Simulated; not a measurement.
# Al2Ru: element swaps in one structure

What happens to the structure of Al2Ru under Ru → Si; Al → Si, Ru → Mo? Each swap replaces an element on all its sites; cell and atoms are relaxed again.

Computed with an electronic-structure code (DFT r2SCAN, scalar-relativistic, plane waves, PAW, unless a step's input says otherwise).

1 further run of the same task is left out (set aside as unsound or not needed).

## 1. The system as given

It takes space group I4/mmm (No. 139, tetragonal). Conventional cell: a = 3.122 Å, b = 3.122 Å, c = 8.445 Å, α = 90.00°, β = 90.00°, γ = 90.00°. Al (site symmetry 4mm) has 5 Ru at 2.58 to 2.88 Å and 5 Al at 2.69 Å as nearest neighbours. Around Ru (site symmetry 4/mmm) lie 10 Al at 2.58 to 2.88 Å.

Coordinates:

```cif
data_structure
_symmetry_space_group_name_H-M 'P 1'
_symmetry_Int_Tables_number 1
_cell_length_a 4.7647
_cell_length_b 4.7647
_cell_length_c 4.7647
_cell_angle_alpha 141.754
_cell_angle_beta 141.754
_cell_angle_gamma 55.200
_cell_volume 41.15
loop_
_atom_site_label
_atom_site_type_symbol
_atom_site_fract_x
_atom_site_fract_y
_atom_site_fract_z
_atom_site_occupancy
Al1 Al 0.65909 0.65909 0.00000 1
Al2 Al 0.34091 0.34091 0.00000 1
Ru1 Ru 0.00000 0.00000 0.00000 1
```

It goes back to an entry of the Materials Project, which need not be the stable form.

It is the result of an earlier relaxation at this level (volume 13.72 Å³/atom; gap on the mesh: none (metal)).

## 2. Ru → Si: the starting cell

Al2Si starts from the relaxed positions of Al2Ru, with all lengths scaled by 0.939, a guess from tabulated radii.

## 3. A first look at the start (Al2Si)

input.yaml reads:

```yaml
crystal:
  lattice:
    - [-1.465777855, 1.465777855, 3.9651445846]
    - [1.465777855, -1.465777855, 3.9651445846]
    - [1.465777855, 1.465777855, -3.9651445846]
  atoms:
    - { symbol: Al, position: [0.6590940354, 0.6590940354, 0.0] }
    - { symbol: Al, position: [0.3409059646, 0.3409059646, 0.0] }
    - { symbol: Si, position: [0.0, 0.0, 0.0] }
basis:
  ecutwfc: 500
kpoints:
  mp_grid: { grid: [8, 8, 8] }
hamiltonian:
  xc: r2scan
scf:
  occupations: { method: gaussian, width: 0.1 }
output:
  forces: true
  stress: true
  eigenvalues: true
```

The run is started by

```
dft run input.yaml --threads 1 --pin off --max-ram 2560MiB --backend cpu --events-out ev --progress --plain --runs-dir out
```

The program printed (excerpt; [...] marks lines left out):

```text
[...]
SCF converged after 8 iterations
Free energy (F): -1717.549691 eV
[...]
E sigma→0 (E₀):  -1717.547173 eV
Entropy (-TS):   -0.005036 eV (-1.679 meV/atom)
Fermi energy:    13.101872 eV
[...]
--- Forces (eV/Å), atoms counted from 1 ---
  atom   1  Al     0.00000000     0.00000000     0.82027997
  atom   2  Al     0.00000000     0.00000000    -0.82027997
  atom   3  Si     0.00000000     0.00000000     0.00000000
[...]
--- Stress (GPa, compression-positive) ---
       53.900622      -0.000000       0.000000
       -0.000000      53.900622      -0.000000
        0.000000       0.000000      52.820368
  P = ⅓ Tr σ = 53.5405 GPa (535.405 kbar)
--- Band table (eV; the first three rows and the last of 59) ---
  k-point 0: bands = ["-2.9088", "6.6072", "6.8741", "14.2535", "14.2535", "16.1252", "16.8030", "16.8030", "17.3934"]
[...]
```

Run time: 3.8 s. Hardware: 1 thread of Arm Neoverse V2, shared host; peak memory 0.38 GiB.

Read-out: pressure 53.5 GPa, largest force 0.82 eV/Å, gap on this mesh none (metal). With stress or forces this large, a rough relaxation on a coarse mesh goes ahead of the careful one.

## 4. A loose first relaxation (Al2Si)

Changes to input.yaml since step 3:

```diff
@@ -12,3 +12,3 @@
 kpoints:
-  mp_grid: { grid: [8, 8, 8] }
+  mp_grid: { grid: [10, 10, 10] }
 hamiltonian:
@@ -21 +21,6 @@
   eigenvalues: true
+relax:
+  adjacent_minimum: "off"
+  f_tol: 0.05
+  max_steps: 60
+  cell: { stress_tol: 0.5 }
```

The run is started by

```
dft run input.yaml --threads 1 --pin off --max-ram 2560MiB --backend cpu --events-out ev --progress --plain --runs-dir out
```

The program printed:

```text
Warning: RAYON_NUM_THREADS=1 ignored (pool sized by the plan → 1); use --threads N
basis.fft_grid_basis auto: the FFT boxes are laid along the combinations [[1, 0, 1], [0, 1, 1], [0, 0, 1]] of the cell's own vectors, 2.932, 2.932 and 4.474 Å long. The dense box has 24×24×36 points. Along the cell's own vectors, as sized, it would have 36×36×36, 2.25 times as many. Of the 16 symmetry operations that the crystal satisfies within crystal.symmetry.tolerance (time reversal apart; of a slab, those that keep its plane) the dense box along the cell's own vectors carries 16, and the one as laid loses 12 of those. basis.fft_grid_basis: typed keeps the cell's own vectors: state it where this run's energies or levels are differenced outside the engine with another run's, or held beside a run that keeps those vectors.
Engine: dft, aarch64-unknown-linux-gnu
Pseudopotentials: kind: paw
Pseudopotential: Al, paw, valence charge 3, recommended cutoff 500 eV (meta_gga), Al.paw
Pseudopotential: Si, paw, valence charge 4, recommended cutoff 500 eV (meta_gga), Si.paw
Functional definition: r2SCAN
  parameter k0 = 0.174
  parameter k1 = 0.065
  parameter a1 = 4.9479
  exchange = r2scan_x(k0 = k0, k1 = k1, a1 = a1)
  correlation = r2scan_c
Crystal: 3 atoms, lattice volume = 34.077 Å³
Basis set: ecut = 500 eV, 875 PW (Γ), FFT grids on a1+a3, a2+a3, a3, exchange–correlation on 96×96×144 points (64 copies of the dense FFT grid, shifted against one another)
Bands: 9, of which v1, the nominal top of the filled ones, is band 5 counted from 1 (4 counted from 0)
Symmetry: 16 space group operations
Space group: I4/mmm (ITA 139), of the structure as read, at distance tolerance 3.2e-5 Å
k-points: 102 of 1000
Non-local potential: Al, projectors of the file, l = 0: 2, l = 1: 2, l = 2: 1
Non-local potential: Si, projectors of the file, l = 0: 2, l = 1: 2, l = 2: 2
PAW form: soft (Blöchl's): semilocal exchange-correlation on the pseudo side does not see the compensation charge
PAW frozen core: Al, regenerated for the run's functional (the file was generated under x = pbe(κ = 0.804, μ = 0.2195149727645171), c = pbe(β = 0.06672455060314922))
PAW frozen core: Si, regenerated for the run's functional (the file was generated under x = pbe(κ = 0.804, μ = 0.2195149727645171), c = pbe(β = 0.06672455060314922))
PAW one-centre angular grid: Al, 302 points (default); XC on 160 Gauss nodes
PAW one-centre angular grid: Si, 302 points (default); XC on 160 Gauss nodes
Initial density: superposition of atomic densities (neutral atoms: chi_scale 0, normalization atom), corrected by the library's trained network
Initial wavefunctions: pseudopotential atomic-orbital guess
Functional: x = r2scan, c = r2scan; τ floored in thin density (d = 2e-4 eV/Å³)
SCF iter   1: F=—  HF=-1717.554297 eV  |F-HF|=—  |Δ(HF+E_count)|=         —  Δρ=3.92e-3  dr2=3.99e-3  dr2_τ=4.95e-2  ethr=1.77e-3  ⟨swp⟩=6.8  Hψ=8220  notcnv=0
preconditioner: auto → none  [metal: Δε(μ)=0.019 eV  Ē_g=10.392 eV  σ=0.100 eV  W_gap=0.10  n_scr=2 (ndim 8)  ℏωp=20.1 eV  f_vac=0.000  D(μ)=1.28/eV (n_scr^D=10)  sad-step TF]
SCF iter   2: F=—  HF=-1717.566196 eV  |F-HF|=—  |Δ(HF+E_count)|=   1.19e-2  Δρ=3.59e-3  dr2=3.60e-3  dr2_τ=2.10e-5  ethr=3.99e-5  ⟨swp⟩=2.0  Hψ=2620  notcnv=0  defer=32
SCF iter   3: F=—  HF=-1717.565522 eV  |F-HF|=—  |Δ(HF+E_count)|=   6.74e-4  Δρ=9.66e-4  dr2=7.03e-4  dr2_τ=7.26e-6  ethr=3.60e-5  ⟨swp⟩=2.1  Hψ=1345  notcnv=0  defer=32
SCF iter   4: F=—  HF=-1717.565353 eV  |F-HF|=—  |Δ(HF+E_count)|=   1.69e-4  Δρ=5.81e-4  dr2=1.09e-4  dr2_τ=1.46e-6  ethr=7.03e-6  ⟨swp⟩=2.2  Hψ=1244  notcnv=0  defer=32
SCF iter   5: F=—  HF=-1717.565332 eV  |F-HF|=—  |Δ(HF+E_count)|=   2.13e-5  Δρ=1.99e-4  dr2=1.00e-5  dr2_τ=1.34e-7  ethr=1.09e-6  ⟨swp⟩=1.7  Hψ=1165  notcnv=0  defer=32
SCF iter   6: F=—  HF=-1717.565330 eV  |F-HF|=—  |Δ(HF+E_count)|=   1.23e-6  Δρ=4.04e-5  dr2=4.96e-7  dr2_τ=2.92e-9  ethr=1.00e-7  ⟨swp⟩=2.0  Hψ=1294  notcnv=0  defer=32
SCF iter   7: F=—  HF=-1717.565330 eV  |F-HF|=—  |Δ(HF+E_count)|=   5.68e-8  Δρ=2.17e-5  dr2=1.36e-7  dr2_τ=7.18e-10  ethr=1.00e-9  ⟨swp⟩=5.9  Hψ=4528  notcnv=0
SCF iter   8: F=-1717.565330 eV  HF=-1717.565330 eV  |F-HF|=8.75e-10  |Δ(HF+E_count)|=   1.87e-8  Δρ=4.24e-6  dr2=4.97e-9  dr2_τ=2.79e-11  ethr=1.00e-9  ⟨swp⟩=4.1  Hψ=2922  notcnv=0
SCF 1 converged in 8 iterations: F = -1717.565330 eV  dr2 = 4.97e-9
relax step   1: F+E_penalty+E_count = -1717.56533024 eV  Δ(F+E_penalty+E_count) = +0.000e0 eV  max|allowed force component| = 8.232e-1 eV/Å  Δτ_max = 0.0000 Å  P = +53.910 GPa  Ω = 34.077 Å³  (8 SCF iters, dr2 threshold 1.00e-7 eV, accepted)
Crystal: 3 atoms, lattice volume = 38.874 Å³
Basis set: ecut = 500 eV, 995 PW (Γ), FFT grids on a1+a3, a2+a3, a3, exchange–correlation on 96×96×144 points (64 copies of the dense FFT grid, shifted against one another)
Initial density: handed on by an earlier stage of this run
Initial wavefunctions: those handed on with the density
iter 1 solved again at ethr=9.00e-5 eV; its pass at ethr=3.10e-3 eV (dr2=9.00e-3 eV) is discarded
SCF iter   1: F=—  HF=-1718.670118 eV  |F-HF|=—  |Δ(HF+E_count)|=         —  Δρ=4.89e-3  dr2=9.04e-3  dr2_τ=1.23e-2  ethr=9.00e-5  ⟨swp⟩=1.0  Hψ=8362  notcnv=0
preconditioner: auto → none  [metal: Δε(μ)=0.021 eV  Ē_g=9.603 eV  σ=0.100 eV  W_gap=0.12  n_scr=2 (ndim 8)  ℏωp=18.8 eV  f_vac=0.000  D(μ)=0.72/eV (n_scr^D=2)]
SCF iter   2: F=—  HF=-1718.693262 eV  |F-HF|=—  |Δ(HF+E_count)|=   2.31e-2  Δρ=2.85e-3  dr2=3.00e-3  dr2_τ=3.44e-5  ethr=9.00e-5  ⟨swp⟩=2.0  Hψ=1812  notcnv=0
SCF iter   3: F=—  HF=-1718.691623 eV  |F-HF|=—  |Δ(HF+E_count)|=   1.64e-3  Δρ=8.16e-4  dr2=8.07e-4  dr2_τ=5.40e-6  ethr=3.00e-5  ⟨swp⟩=2.1  Hψ=1412  notcnv=0
SCF iter   4: F=—  HF=-1718.691384 eV  |F-HF|=—  |Δ(HF+E_count)|=   2.39e-4  Δρ=1.96e-4  dr2=1.32e-5  dr2_τ=2.28e-7  ethr=8.07e-6  ⟨swp⟩=2.3  Hψ=1254  notcnv=0
SCF iter   5: F=—  HF=-1718.691383 eV  |F-HF|=—  |Δ(HF+E_count)|=   1.32e-6  Δρ=1.00e-4  dr2=2.99e-6  dr2_τ=2.35e-8  ethr=1.32e-7  ⟨swp⟩=1.4  Hψ=990  notcnv=0
SCF iter   6: F=-1718.691383 eV  HF=-1718.691383 eV  |F-HF|=8.05e-9  |Δ(HF+E_count)|=   1.50e-7  Δρ=1.61e-5  dr2=7.23e-8  dr2_τ=1.15e-9  ethr=3.00e-9  ⟨swp⟩=3.4  Hψ=3826  notcnv=0
SCF 2 converged in 6 iterations: F = -1718.691383 eV  dr2 = 7.23e-8
relax step   2: F+E_penalty+E_count = -1718.69138292 eV  Δ(F+E_penalty+E_count) = -1.126e0 eV  max|allowed force component| = 4.109e-1 eV/Å  Δτ_max = 0.0010 Å  P = +23.497 GPa  Ω = 38.874 Å³  energy of the carried Pulay correction = -2.279e-4 eV  (6 SCF iters, dr2 threshold 3.00e-7 eV, accepted)
Crystal: 3 atoms, lattice volume = 43.598 Å³
Basis set: ecut = 500 eV, 1087 PW (Γ), FFT grids on a1+a3, a2+a3, a3, exchange–correlation on 96×96×144 points (64 copies of the dense FFT grid, shifted against one another)
iter 1 solved again at ethr=5.41e-5 eV; its pass at ethr=3.10e-3 eV (dr2=5.41e-3 eV) is discarded
SCF iter   1: F=—  HF=-1719.102391 eV  |F-HF|=—  |Δ(HF+E_count)|=         —  Δρ=3.31e-3  dr2=5.42e-3  dr2_τ=6.75e-3  ethr=5.41e-5  ⟨swp⟩=1.0  Hψ=8353  notcnv=0
preconditioner: auto → Kerker (q_TF=auto, 2.135 Å⁻¹)  [metal: Δε(μ)=0.034 eV  Ē_g=8.941 eV  σ=0.100 eV  W_gap=0.19  n_scr=10 (ndim 8)  ℏωp=17.8 eV  f_vac=0.000  D(μ)=1.05/eV (n_scr^D=2)]
SCF iter   2: F=—  HF=-1719.122013 eV  |F-HF|=—  |Δ(HF+E_count)|=   1.96e-2  Δρ=2.49e-3  dr2=3.01e-3  dr2_τ=2.27e-5  ethr=5.41e-5  ⟨swp⟩=2.0  Hψ=1791  notcnv=0
SCF iter   3: F=—  HF=-1719.120617 eV  |F-HF|=—  |Δ(HF+E_count)|=   1.40e-3  Δρ=4.21e-4  dr2=8.03e-5  dr2_τ=3.50e-6  ethr=3.01e-5  ⟨swp⟩=1.0  Hψ=918  notcnv=0
SCF iter   4: F=—  HF=-1719.120641 eV  |F-HF|=—  |Δ(HF+E_count)|=   2.33e-5  Δρ=1.40e-4  dr2=7.32e-6  dr2_τ=1.32e-7  ethr=8.03e-7  ⟨swp⟩=2.4  Hψ=1422  notcnv=0
SCF iter   5: F=-1719.120643 eV  HF=-1719.120643 eV  |F-HF|=6.36e-8  |Δ(HF+E_count)|=   2.47e-6  Δρ=2.05e-5  dr2=1.42e-7  dr2_τ=3.11e-9  ethr=3.00e-9  ⟨swp⟩=3.2  Hψ=3946  notcnv=0
SCF 3 converged in 5 iterations: F = -1719.120643 eV  dr2 = 1.42e-7
relax step   3: F+E_penalty+E_count = -1719.12064330 eV  Δ(F+E_penalty+E_count) = -4.293e-1 eV  max|allowed force component| = 1.721e-1 eV/Å  Δτ_max = 0.0052 Å  P = +6.211 GPa  Ω = 43.598 Å³  energy of the carried Pulay correction = -4.250e-4 eV  (5 SCF iters, dr2 threshold 3.00e-7 eV, accepted)
[... 10 lines left out ...]
relax step   4: F+E_penalty+E_count = -1719.17866033 eV  Δ(F+E_penalty+E_count) = -5.802e-2 eV  max|allowed force component| = 7.259e-2 eV/Å  Δτ_max = 0.0075 Å  P = +1.336 GPa  Ω = 45.612 Å³  energy of the carried Pulay correction = -5.021e-4 eV  (5 SCF iters, dr2 threshold 3.00e-7 eV, accepted)
[... 10 lines left out ...]
relax step   5: F+E_penalty+E_count = -1719.19644003 eV  Δ(F+E_penalty+E_count) = -1.778e-2 eV  max|allowed force component| = 6.355e-2 eV/Å  Δτ_max = 0.0077 Å  P = +0.156 GPa  Ω = 46.277 Å³  energy of the carried Pulay correction = -5.267e-4 eV  (5 SCF iters, dr2 threshold 3.00e-7 eV, accepted)
[... 10 lines left out ...]
relax step   6: F+E_penalty+E_count = -1719.20165654 eV  Δ(F+E_penalty+E_count) = -5.217e-3 eV  max|allowed force component| = 7.245e-2 eV/Å  Δτ_max = 0.0157 Å  P = +0.059 GPa  Ω = 46.397 Å³  energy of the carried Pulay correction = -5.311e-4 eV  (5 SCF iters, dr2 threshold 3.00e-7 eV, accepted)
[... 9 lines left out ...]
relax step   7: F+E_penalty+E_count = -1719.18994130 eV  Δ(F+E_penalty+E_count) = +1.172e-2 eV  max|allowed force component| = 7.255e-2 eV/Å  Δτ_max = 0.0104 Å  P = +0.000 GPa  Ω = 46.650 Å³  energy of the carried Pulay correction = -5.403e-4 eV  (5 SCF iters, dr2 threshold 3.00e-7 eV, rejected (line search))
[... 11 lines left out ...]
relax step   8: F+E_penalty+E_count = -1719.20307036 eV  Δ(F+E_penalty+E_count) = -1.414e-3 eV  max|allowed force component| = 1.912e-2 eV/Å  Δτ_max = 0.0025 Å  P = -0.064 GPa  Ω = 46.500 Å³  energy of the carried Pulay correction = -5.349e-4 eV  (6 SCF iters, accepted)
Basis set: ecut = 500 eV, 1187 PW (Γ), FFT grids on a1+a3, a2+a3, a3, exchange–correlation on 100×100×144 points (64 copies of the dense FFT grid, shifted against one another)
Initial wavefunctions: pseudopotential atomic-orbital guess (no wavefunctions were taken with the density)
iter 1 solved again at ethr=2.18e-8 eV; its pass at ethr=3.10e-3 eV (dr2=2.18e-6 eV) is discarded
SCF iter   1: F=—  HF=-1719.206846 eV  |F-HF|=—  |Δ(HF+E_count)|=         —  Δρ=1.61e-4  dr2=1.01e-6  dr2_τ=2.64e-6  ethr=2.18e-8  ⟨swp⟩=3.0  Hψ=10079  notcnv=0
preconditioner: auto → Kerker (q_TF=auto, 2.112 Å⁻¹)  [metal: Δε(μ)=0.031 eV  Ē_g=8.580 eV  σ=0.100 eV  W_gap=0.17  n_scr=10 (ndim 8)  ℏωp=17.2 eV  f_vac=0.000  D(μ)=0.99/eV (n_scr^D=2)]
SCF iter   2: F=—  HF=-1719.206870 eV  |F-HF|=—  |Δ(HF+E_count)|=   2.33e-5  Δρ=8.64e-5  dr2=2.96e-7  dr2_τ=9.88e-8  ethr=1.01e-8  ⟨swp⟩=2.0  Hψ=1425  notcnv=0
SCF iter   3: F=—  HF=-1719.206878 eV  |F-HF|=—  |Δ(HF+E_count)|=   8.38e-6  Δρ=6.22e-6  dr2=4.14e-9  dr2_τ=3.90e-10  ethr=2.96e-9  ⟨swp⟩=2.0  Hψ=1434  notcnv=0
SCF iter   4: F=-1719.206878 eV  HF=-1719.206878 eV  |F-HF|=3.43e-10  |Δ(HF+E_count)|=   4.58e-8  Δρ=1.04e-6  dr2=3.60e-10  dr2_τ=5.53e-12  ethr=3.00e-11  ⟨swp⟩=4.5  Hψ=3447  notcnv=0
SCF 9 converged in 4 iterations: F = -1719.206878 eV  dr2 = 3.60e-10
relax step   9: F+E_penalty+E_count = -1719.20687823 eV  Δ(F+E_penalty+E_count) = -3.808e-3 eV  max|allowed force component| = 1.891e-2 eV/Å  Δτ_max = 0.0000 Å  P = +0.063 GPa  Ω = 46.500 Å³  stress off target by 2.28e-1 GPa  SCF on the basis re-selected at this cell (its energy is not comparable with the rows above)  (4 SCF iters)
basis re-selected at this cell: Δ(F+E_penalty+E_count) = -3.808e-3 eV, ΔP = +0.128 GPa vs the last step (what re-selecting the basis moved, of the pressure what is left beyond the Pulay correction that the steps carried, after the strain that the cell walked since its last selection, with what the two solves' SCF thresholds leave and, on support functions, any second-order correction that the steps lacked; it is no measure of the basis error at this ecutwfc). The dense FFT grid was sized anew with the basis: this SCF ran on 25×25×36 points, the steps before it on 24×24×36, so part of this shift can come from that change (see relax.cell in the input reference). This SCF's stress stands 2.28e-1 GPa from its target on what of the cell is left free (relax.cell.stress_tol is 5.00e-1 GPa) and its largest allowed force component is 1.89e-2 eV/Å (relax.f_tol is 5.00e-2 eV/Å): within both
SCF converged after 4 iterations
Free energy (F): -1719.206878 eV
Harris-Foulkes:  -1719.206878 eV  (|F-HF|=3.43e-10)
Internal energy: -1719.201920 eV  (E = F + TS)
E sigma→0 (E₀):  -1719.204399 eV
Entropy (-TS):   -0.004958 eV (-1.653 meV/atom)
Fermi energy:    8.969886 eV
--- Per-component energies (eV) ---
  E_band       = 37.360987
  E_kinetic    = 88.127860
  E_local      = 17.150771  (includes V_loc(G=0)·N_el)
  E_nonlocal   = 43.730629
  E_hartree    = 3.196006
  E_xc         = -125.884671
  E_vxc        = -113.979951  (∫ρ·V_xc dr)
  E_paw        = -1465.227105  (= ΣΔE_a)
  E_vpaw       = -8.831420  (= ΣTr[D̂ρ^β])
  E_aug_tail   = 0.000003  (compensation charges beyond the density's cutoff)
  E_vtau       = 4.771104  (kinetic-family band-sum trace: ∫τ·v_τ [+ j·A + Jᵃ·Aᵃ] dr)
  E_ewald      = -280.098765
  E_core_change = -0.196649  (= ΣΔE_core)
  E_smearing   = -0.004958  (= −TS)
  E_closure    = -0.000000  (closes the sum)
  Σ components = -1719.206878   (vs F -1719.206878, Δ=0.00e0)
--- Forces (eV/Å), atoms counted from 1 ---
  atom   1  Al    -0.00000000     0.00000000    -0.01891093
  atom   2  Al     0.00000000     0.00000000     0.01891093
  atom   3  Si    -0.00000000     0.00000000    -0.00000000
  max |Σ_I F_I| component: 2.26e-17 eV/Å
--- Stress (GPa, compression-positive) ---
        0.209018       0.000000       0.000000
        0.000000       0.209018       0.000000
        0.000000       0.000000      -0.227753
  P = ⅓ Tr σ = 0.0634 GPa (0.634 kbar)
--- Band table (eV; the first three rows and the last of 102) ---
  k-point 0: bands = ["-4.2441", "4.8779", "5.1699", "9.3198", "9.3198", "11.1321", "11.1321", "11.3721", "12.9136"]
  k-point 1: bands = ["-3.9767", "5.0549", "5.4257", "7.8823", "8.2164", "9.6429", "10.0337", "13.2113", "14.5142"]
  k-point 2: bands = ["-3.1794", "5.4436", "6.0756", "6.2953", "6.6486", "7.9195", "8.8154", "12.5401", "16.1751"]
  k-point 101: bands = ["-2.5060", "-1.1351", "7.9481", "7.9481", "9.6641", "10.6761", "14.9630", "16.3197", "16.3197"]
--- Relaxed structure (8 steps of the walk, 7 accepted, 1 SCFs on fresh bases) ---
  F+E_penalty+E_count = -1719.20687823 eV   max|allowed force component| = 1.891e-2 eV/Å   (the final SCF, on the basis selected at the relaxed cell)
  cell:  # Å, volume = 46.5001 Å³
    - [-1.693254341784715, 1.693254341784715, 4.054615467651262]
    - [1.693254341784715, -1.693254341784715, 4.054615467651262]
    - [1.693254341784715, 1.693254341784715, -4.054615467651262]
  atoms:
    - { symbol: Al, position: [0.6634638874015939, 0.6634638874015939, 3.1230096234837147e-35] }
    - { symbol: Al, position: [0.3365361125984061, 0.3365361125984061, 2.3995692518396762e-35] }
    - { symbol: Si, position: [1.0937328002579001e-19, 1.0937328002579e-19, -3.3489825162039124e-35] }
```

Wall time 48 s (1 thread of Arm Neoverse V2, shared host); peak memory 0.44 GiB.

Step by step:

```csv
step,E - E(step 1) (eV/cell),largest force component (eV/Å),pressure (GPa),volume (Å³)
1,0.0000,0.8232,53.91,34.08
2,-1.1261,0.4109,23.50,38.87
3,-1.5553,0.1721,6.21,43.60
4,-1.6133,0.0726,1.34,45.61
5,-1.6311,0.0636,0.16,46.28
6,-1.6363,0.0725,0.06,46.40
7,-1.6246,0.0725,0.00,46.65
8,-1.6377,0.0191,-0.06,46.50
9,-1.6415,0.0189,0.06,46.50
```

Step 1 is the start. Step 9 repeats the geometry before it on a plane-wave basis chosen anew for that cell, so its energy need not be comparable with the rows above. Step 7 was tried and not accepted.

Lengths and angles in the start's conventional setting:

|  | before | after | change |
| --- | --- | --- | --- |
| a (Å) | 2.932 | 3.387 | +15.5 % |
| b (Å) | 2.932 | 3.387 | +15.5 % |
| c (Å) | 7.930 | 8.109 | +2.3 % |
| volume (Å³/atom) | 11.36 | 15.50 | +36.5 % |
| shortest distance (Å) | 2.427 | 2.651 | +9.2 % |
| space group (0.01 Å) | I4/mmm | I4/mmm | same |

The run keeps the 16 symmetry operations of the start, so it could not have lowered the symmetry.

[end of part 1 of 4]
